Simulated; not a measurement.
# HBr (SMILES Br): single points off equilibrium

A test off equilibrium: a structure displaced at random from a GFN2-xTB minimum is computed at several levels, and each is set against CCSD(T).

The runs use an electronic-structure code, Gaussian basis; single points in def2-TZVPP.

Cores are frozen in the correlated methods. Filled d shells of the heavier atoms are correlated.

**1. Starting geometry**

2 atoms, charge 0, spin multiplicity 1.

Atoms are counted from 1 here; the program's logs count them from 0.

Bond lengths: Br1–H2 1.408 Å.

As a file:

```mol
BrH
  3D, bonds by distance, orders not assigned

  2  1  0  0  0  0  0  0  0  0999 V2000
   -0.5858    0.2045   -0.2981 Br  0  0
    0.5871   -0.2385    0.3418 H   0  0
  1  2  8  0
M  END
```

**2. CCSD(T)/def2-TZVPP**

run/in.yaml reads:

```yaml
crystal:
  periodic: [false, false, false]
  atoms:
    - {symbol: Br, position_ang: [-0.585800, 0.204500, -0.298100]}
    - {symbol: H, position_ang: [0.587100, -0.238500, 0.341800]}
basis:
  gaussian: {orbitals: def2-TZVPP}
correlation: {method: ccsd_t}
output: {forces: true}
```

No record of the launch command was kept for these runs.

The program printed (excerpt; [...] marks lines left out):

```text
Functional definition: HF
  name "HF"
  cite "Fock, Z. Phys. 61, 126 (1930) doi:10.1007/BF01340294"
  parent pbe
[...]
399 factors; integrals over basis functions are off by at most 1.4e-3 eV
[...]
mean field -70014.94075698 eV, -2573.0016149876 hartree, gradient 1.3e-6 eV, S^2 0.000000; 0 other end points of the search recorded, 0 dependent functions left out
9 core orbitals not correlated: weight in the atoms' cores, before any rotation towards them, 1.000 or more for the frozen orbitals, at most 0.000 for the correlated occupied ones
reference -70014.94075698 eV, -2573.0016149876 hartree; 9, 9 occupied and 44, 44 virtual orbitals, 399 factors
second order -7.83857505 eV of doubles, -0.00000000 eV of singles
cycle   1  -7.92667263 eV  change   -8.8e-2 eV  update   4.4e-2
[...]
cycle   8  -8.11139373 eV  change   -1.2e-6 eV  update   3.0e-6
perturbative correction -0.24097264 eV, -0.0088555812 hartree
[...]
Total energy: -70023.29312335 eV, -2573.3085587902 hartree
Atom 0 at    -0.585800     0.204500    -0.298100 Å, force    -0.169101     0.063869    -0.092257 eV/Å
Atom 1 at     0.587100    -0.238500     0.341800 Å, force     0.169101    -0.063869     0.092257 eV/Å
Dipole moment:     0.155874    -0.058873     0.085040 e Å
```

Wall time 1 s (4 threads, shared host); peak memory 0.15 GiB.

**3. PBE0-D4/def2-TZVPP**

run/in.yaml: that of step 2 with these lines changed.

```diff
@@ -7,3 +7,3 @@
   gaussian: {orbitals: def2-TZVPP}
-correlation: {method: ccsd_t}
-output: {forces: true}
+hamiltonian: {xc: pbe0, dispersion: d4}
+output: {forces: true, orbitals: {seedname: orbitals}}
```

The program printed (excerpt; [...] marks lines left out):

```text
Functional definition: PBE0
  name "PBE0"
  cite "Adamo & Barone, J. Chem. Phys. 110, 6158 (1999) doi:10.1063/1.478522"
  cite "Perdew, Burke & Ernzerhof, Phys. Rev. Lett. 77, 3865 (1996) doi:10.1103/PhysRevLett.77.3865"
  parent pbe
[...]
472 factors; their error is unknown
[...]
mean field -70054.59222110 eV, -2574.4587794175 hartree, gradient 2.2e-5 eV, S^2 0.000000; 0 other end points of the search recorded, 0 dependent functions left out
[...]
reference -70054.59223835 eV, -2574.4587800514 hartree; 18, 18 occupied and 44, 44 virtual orbitals, 472 factors
Total energy: -70054.59775336 eV, -2574.4589827242 hartree
Atom 0 at    -0.585800     0.204500    -0.298100 Å, force    -0.281092     0.106167    -0.153355 eV/Å
Atom 1 at     0.587100    -0.238500     0.341800 Å, force     0.281092    -0.106167     0.153355 eV/Å
Dipole moment:     0.160945    -0.060788     0.087807 e Å
```

Wall time 0.25 s (4 threads, shared host).

**4. wB97M-V/def2-TZVPP**

run/in.yaml: that of step 3 with these lines changed.

```diff
@@ -7,3 +7,3 @@
   gaussian: {orbitals: def2-TZVPP}
-hamiltonian: {xc: pbe0, dispersion: d4}
-output: {forces: true, orbitals: {seedname: orbitals}}
+hamiltonian: {xc: {name: wB97M-V}}
+output: {forces: true}
```

The program printed (excerpt; [...] marks lines left out):

```text
Functional definition: wB97M-V
  name "wB97M-V"
  cite "Mardirossian & Head-Gordon, J. Chem. Phys. 144, 214110 (2016) doi:10.1063/1.4952647"
  cite "Becke, J. Chem. Phys. 107, 8554 (1997) doi:10.1063/1.475007"
  cite "Vydrov & Van Voorhis, J. Chem. Phys. 133, 244103 (2010) doi:10.1063/1.3521275"
  # Of w^i u^j: cxij and so on, Table III.
[...]
  gx(w, u) = 1 - cx + cx01*u + cx10*w
  gss(w, u) = css00 + css04*u^4 + css10*w + css20*w^2 + css43*w^4*u^3
  gos(w, u) = cos00 + cos10*w + (cos20 + cos21*u)*w^2 + (cos60 + cos61*u)*w^6
[...]
      + integral(e_c_pw_mod_opposite_spin*gos(b97_w_opposite, b97_u_opposite)) + vv10(b, c)
467 factors; their error is unknown
73 factors; integrals over basis functions are off by at most 1.1e-4 eV
[...]
mean field -70058.67446364 eV, -2574.6087990635 hartree, gradient 2.1e-5 eV, S^2 0.000000; 0 other end points of the search recorded, 0 dependent functions left out
[...]
reference -70058.67448941 eV, -2574.6088000108 hartree; 18, 18 occupied and 44, 44 virtual orbitals, 467 factors
Total energy: -70058.67448941 eV, -2574.6088000108 hartree
Atom 0 at    -0.585800     0.204500    -0.298100 Å, force    -0.217038     0.081974    -0.118410 eV/Å
Atom 1 at     0.587100    -0.238500     0.341800 Å, force     0.217038    -0.081974     0.118410 eV/Å
Dipole moment:     0.158568    -0.059891     0.086510 e Å
```

Wall time 0.65 s (4 threads, shared host); peak memory 0.12 GiB.

**5. r2SCAN-D4/def2-TZVPP**

run/in.yaml: that of step 4 with these lines changed.

```diff
@@ -7,3 +7,3 @@
   gaussian: {orbitals: def2-TZVPP}
-hamiltonian: {xc: {name: wB97M-V}}
+hamiltonian: {xc: r2scan, dispersion: d4}
 output: {forces: true}
```

The log in run was not kept; the run's report gives a total energy of -70062.282433 eV.

Wall time 0.55 s (4 threads, shared host).

**6. PBE-D4/def2-TZVPP**

run/in.yaml: that of step 5 with these lines changed.

```diff
@@ -7,3 +7,3 @@
   gaussian: {orbitals: def2-TZVPP}
-hamiltonian: {xc: r2scan, dispersion: d4}
+hamiltonian: {xc: pbe, dispersion: d4}
 output: {forces: true}
```

The log in run was not kept; the run's report gives a total energy of -70052.137537 eV.

It took 0.25 s on 4 threads, shared host.

**7. B97M-V/def2-TZVPP**

run/in.yaml: that of step 6 with these lines changed.

```diff
@@ -7,3 +7,3 @@
   gaussian: {orbitals: def2-TZVPP}
-hamiltonian: {xc: pbe, dispersion: d4}
+hamiltonian: {xc: {name: B97M-V}}
 output: {forces: true}
```

The program printed (excerpt; [...] marks lines left out):

```text
Functional definition: B97M-V
  name "B97M-V"
  cite "Mardirossian & Head-Gordon, J. Chem. Phys. 142, 074111 (2015) doi:10.1063/1.4907719"
  cite "Becke, J. Chem. Phys. 107, 8554 (1997) doi:10.1063/1.475007"
  cite "Vydrov & Van Voorhis, J. Chem. Phys. 133, 244103 (2010) doi:10.1063/1.3521275"
  # Of w^i u^j: cxij and so on, Table III.
[...]
  gx(w, u) = cx00 + cx01*u + cx02*u^2 + (cx10 + cx11*u)*w
  gss(w, u) = css00 + css02*u^2 + css10*w + (css32*w^3 + css42*w^4)*u^2
  gos(w, u) = cos00 + cos01*u + cos03*u^3 + cos10*w + cos32*w^3*u^2
[...]
      + integral(e_c_pw_mod_opposite_spin*gos(b97_w_opposite, b97_u_opposite)) + vv10(b, c)
435 factors; their error is unknown
[...]
mean field -70050.13068306 eV, -2574.2948209184 hartree, gradient 1.6e-5 eV, S^2 0.000000; 0 other end points of the search recorded, 0 dependent functions left out
[...]
reference -70050.13071487 eV, -2574.2948220875 hartree; 18, 18 occupied and 44, 44 virtual orbitals, 435 factors
Total energy: -70050.13071487 eV, -2574.2948220875 hartree
Atom 0 at    -0.585800     0.204500    -0.298100 Å, force    -0.158692     0.059937    -0.086578 eV/Å
Atom 1 at     0.587100    -0.238500     0.341800 Å, force     0.158692    -0.059937     0.086578 eV/Å
Dipole moment:     0.159714    -0.060323     0.087135 e Å
```

Wall time 0.7 s (4 threads, shared host).

**8. SPW92/def2-TZVPP**

run/in.yaml: that of step 7 with these lines changed.

```diff
@@ -7,3 +7,3 @@
   gaussian: {orbitals: def2-TZVPP}
-hamiltonian: {xc: {name: B97M-V}}
+hamiltonian: {xc: lda}
 output: {forces: true}
```

The program printed (excerpt; [...] marks lines left out):

```text
Functional definition: SPW92
  name "SPW92"
  cite "Dirac, Proc. Camb. Phil. Soc. 26, 376 (1930) doi:10.1017/S0305004100016108"
  cite "Slater, Phys. Rev. 81, 385 (1951) doi:10.1103/PhysRev.81.385"
  cite "Perdew & Wang, Phys. Rev. B 45, 13244 (1992) doi:10.1103/PhysRevB.45.13244"
[...]
435 factors; their error is unknown
[...]
mean field -69965.45145356 eV, -2571.1829166320 hartree, gradient 1.5e-5 eV, S^2 0.000000; 0 other end points of the search recorded, 0 dependent functions left out
[...]
reference -69965.45147460 eV, -2571.1829174052 hartree; 18, 18 occupied and 44, 44 virtual orbitals, 435 factors
Total energy: -69965.45147460 eV, -2571.1829174052 hartree
Atom 0 at    -0.585800     0.204500    -0.298100 Å, force    -0.503937     0.190335    -0.274933 eV/Å
Atom 1 at     0.587100    -0.238500     0.341800 Å, force     0.503937    -0.190335     0.274933 eV/Å
Dipole moment:     0.165067    -0.062345     0.090056 e Å
```

Run time: 0.2 s. Hardware: 4 threads, shared host.

**9. The levels compared**

```csv
method,RMS force component (eV/Å),RMS error against CCSD(T) (eV/Å),angle to CCSD(T) forces (°),dipole (D)
CCSD(T),0.117,reference,reference,0.90
PBE0-D4,0.195,0.078,0.0,0.93
wB97M-V,0.150,0.033,0.0,0.91
r2SCAN-D4,0.193,0.076,0.0,0.94
PBE-D4,0.366,0.249,0.0,0.88
B97M-V,0.110,0.007,0.0,0.92
SPW92,0.349,0.232,0.0,0.95
```

Energy less the free neutral atoms in their ground states at the same level (atoms from separate runs):

Differences are taken before rounding.

```csv
method,rung,energy less atoms (kcal/mol),from CCSD(T) (kcal/mol)
SPW92,LDA,-106.4,-14.1
PBE-D4,GGA,-93.0,-0.7
r2SCAN-D4,meta-GGA,-93.4,-1.1
B97M-V,meta-GGA,-92.8,-0.5
PBE0-D4,hybrid,-91.6,+0.7
wB97M-V,range-separated hybrid,-92.2,+0.2
Hartree-Fock,wavefunction,-65.1,+27.2
MP2,wavefunction,-92.0,+0.3
CCSD,wavefunction,-91.0,+1.3
CCSD(T),wavefunction,-92.3,0
```

What each level took, beside its miss in the forces (shared host):

```csv
method,time,RMS force error (eV/Å)
CCSD(T),1 s,0
PBE0-D4,0.25 s,0.078
wB97M-V,0.65 s,0.033
r2SCAN-D4,0.55 s,0.076
PBE-D4,0.25 s,0.249
B97M-V,0.7 s,0.007
SPW92,0.2 s,0.232
```

**10. Results**

| quantity | value |
| --- | --- |
| energy less free atoms, CCSD(T)/def2-TZVPP | -92.3 kcal/mol |
| RMS force component | 0.110 to 0.366 eV/Å over the methods |
| RMS force error | PBE0-D4 0.078, wB97M-V 0.033, r2SCAN-D4 0.076, PBE-D4 0.249, B97M-V 0.007, SPW92 0.232 eV/Å |
| HOMO and LUMO, PBE0-D4 | -8.76 and -0.07 eV |
| T1 diagnostic | 0.005 |

What this shows: Against CCSD(T) the functionals' energies less atoms differ by -14.1 to +0.7 kcal/mol, PBE-D4 by -0.7 kcal/mol. CCSD(T) in triple zeta still lacks some correlation energy of the bonds, so part of these gaps is its own basis error and they don't rank the functionals. On forces the order runs from B97M-V to PBE-D4. Frozen-core CCSD(T) forces in triple zeta carry basis errors of their own, and this is one geometry, so small gaps rank nothing.
